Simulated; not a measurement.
# Yb (Im-3m): test of the smearing width in Python

Wanted for Yb (Im-3m): a test of the smearing width.

Program: the Python package of the program. Level of theory: DFT LDA, plane waves, PAW. These are calculated values, not measurements.

## (1) The system

The structure is cubic, space group Im-3m (No. 229). The conventional cell has a = 4.303 Å, b = 4.303 Å, c = 4.303 Å, α = 90.00°, β = 90.00°, γ = 90.00°. Around Yb (site symmetry m-3m) lie 8 Yb at 3.73 Å.

Input file yb.xyz:

```xyz
1
Lattice="-2.151483 2.151483 2.151483 2.151483 -2.151483 2.151483 2.151483 2.151483 -2.151483" Properties=species:S:1:pos:R:3 pbc="T T T"
Yb    0.00000000    0.00000000    0.00000000
```

## (2) The code

smear_yb.py reads:

```python
"""Smearing width test for Yb."""

import dft as az
import matplotlib.pyplot as plt

SETTINGS = {
    "kspacing": 0.24,
}


def main() -> None:
    system = az.Crystal.from_extxyz("yb.xyz")

    model = (
        system.calculation()
        .functional(az.Functional.LDA)
        .basis(34 * az.Ry)
        .kpoints(spacing=SETTINGS["kspacing"])
    )

    rows = []
    for value in [0.3, 0.2, 0.1, 0.05]:
        data = model.occupations("cold", width=value).run().report
        rows.append((value, data["free_energy_ev"] / len(data["lattice"]["sites"]), data["n_iterations"], data["n_kpoints"]))

    print("  width (eV)   F/atom (eV)    iterations      k-points")
    for row in rows:
        print(f"{str(row[0]):>12s}  {row[1]:12.5f}  {row[2]:12d}  {row[3]:12d}")

    # the last row is the reference
    for row in rows[:-1]:
        shift = 1000 * (row[1] - rows[-1][1])
        print(f"{row[0]}: {shift:+.2f} meV/atom" + ("  (within 2 meV)" if abs(shift) < 2 else ""))
    plt.figure(figsize=(4.5, 3))
    plt.plot([str(row[0]) for row in rows], [1000 * (row[1] - rows[-1][1]) for row in rows], "o-")
    plt.xlabel("width (eV)")
    plt.ylabel("F - F(last) (meV/atom)")
    plt.tight_layout()
    plt.savefig("smear.png", dpi=100)


if __name__ == "__main__":
    main()
```

## (3) The input behind the calls

The package turns the script's settings into the engine's input (first run):

```yaml
crystal:
  lattice:
    - [-2.151483, 2.151483, 2.151483]
    - [2.151483, -2.151483, 2.151483]
    - [2.151483, 2.151483, -2.151483]
  atoms:
    - { symbol: Yb, position: [0.0, 0.0, 0.0] }
basis:
  ecutwfc: 462.593566181796
kpoints:
  mp_grid:
    kspacing: 0.24
hamiltonian:
  xc: lda
scf:
  occupations:
    method: cold
    width: 0.3
```

## (4) Launch

Launch:

```sh
> python smear_yb.py
```

Log:

```text
  width (eV)   F/atom (eV)    iterations      k-points
         0.3  -13560.19277            23            35
         0.2  -13560.31737           104            35
         0.1  -13560.51261            27            35
        0.05  -13560.51219            12            35
0.3: +319.42 meV/atom
0.2: +194.82 meV/atom
0.1: -0.41 meV/atom  (within 2 meV)
```

Wall time 19 s (1 thread of Arm Neoverse V1, shared host); peak memory 0.39 GiB.

## (5) What changed from run to run

The engine's inputs for the other runs:

Run 2, against run 1:

```diff
@@ -18 +18 @@
-    width: 0.3
+    width: 0.2
```

Run 3, against run 1:

```diff
@@ -18 +18 @@
-    width: 0.3
+    width: 0.1
```

Run 4, against run 1:

```diff
@@ -18 +18 @@
-    width: 0.3
+    width: 0.05
```

## (6) What each run gave

One row for each of the 4 runs:

```
run  width (eV)  energy from run 4 (meV/atom)  the same at zero width (meV/atom)  SCF cycles  CPU time (s)
  1         0.3                        319.42                             199.55          23           2.8
  2         0.2                        194.82                             107.98         104           9.8
  3         0.1                         -0.41                              -0.93          27             3
  4        0.05                          0.00                               0.00          12           1.8
```

Energies are free energies F = E - TS of the smeared occupations. 

## (7) Summary of results

| quantity | value |
| --- | --- |
| runs compared | 4 |
| last run but one, from the last | -0.41 meV/atom |
| within 5 meV/atom of the last run from | 0.1 |

In words: Going from 0.05 to 0.3 eV changes F by +319.4 meV an atom. This scheme is built to cancel the term in the square of the width, but that needs a smooth density of states and a fine mesh, and here a sizeable shift remains. What to keep in mind:
- Semilocal functionals put the nearly full 4f shell of Yb too close to the Fermi level.
- The mesh is modest for a metal, so energies can be off by several to tens of meV an atom and pressures by half a GPa or more; differences at equal mesh fare better.
- The narrowest width needs the finest mesh, so the last row is no converged reference.
- This isn't the structure that Yb takes at ambient conditions. 
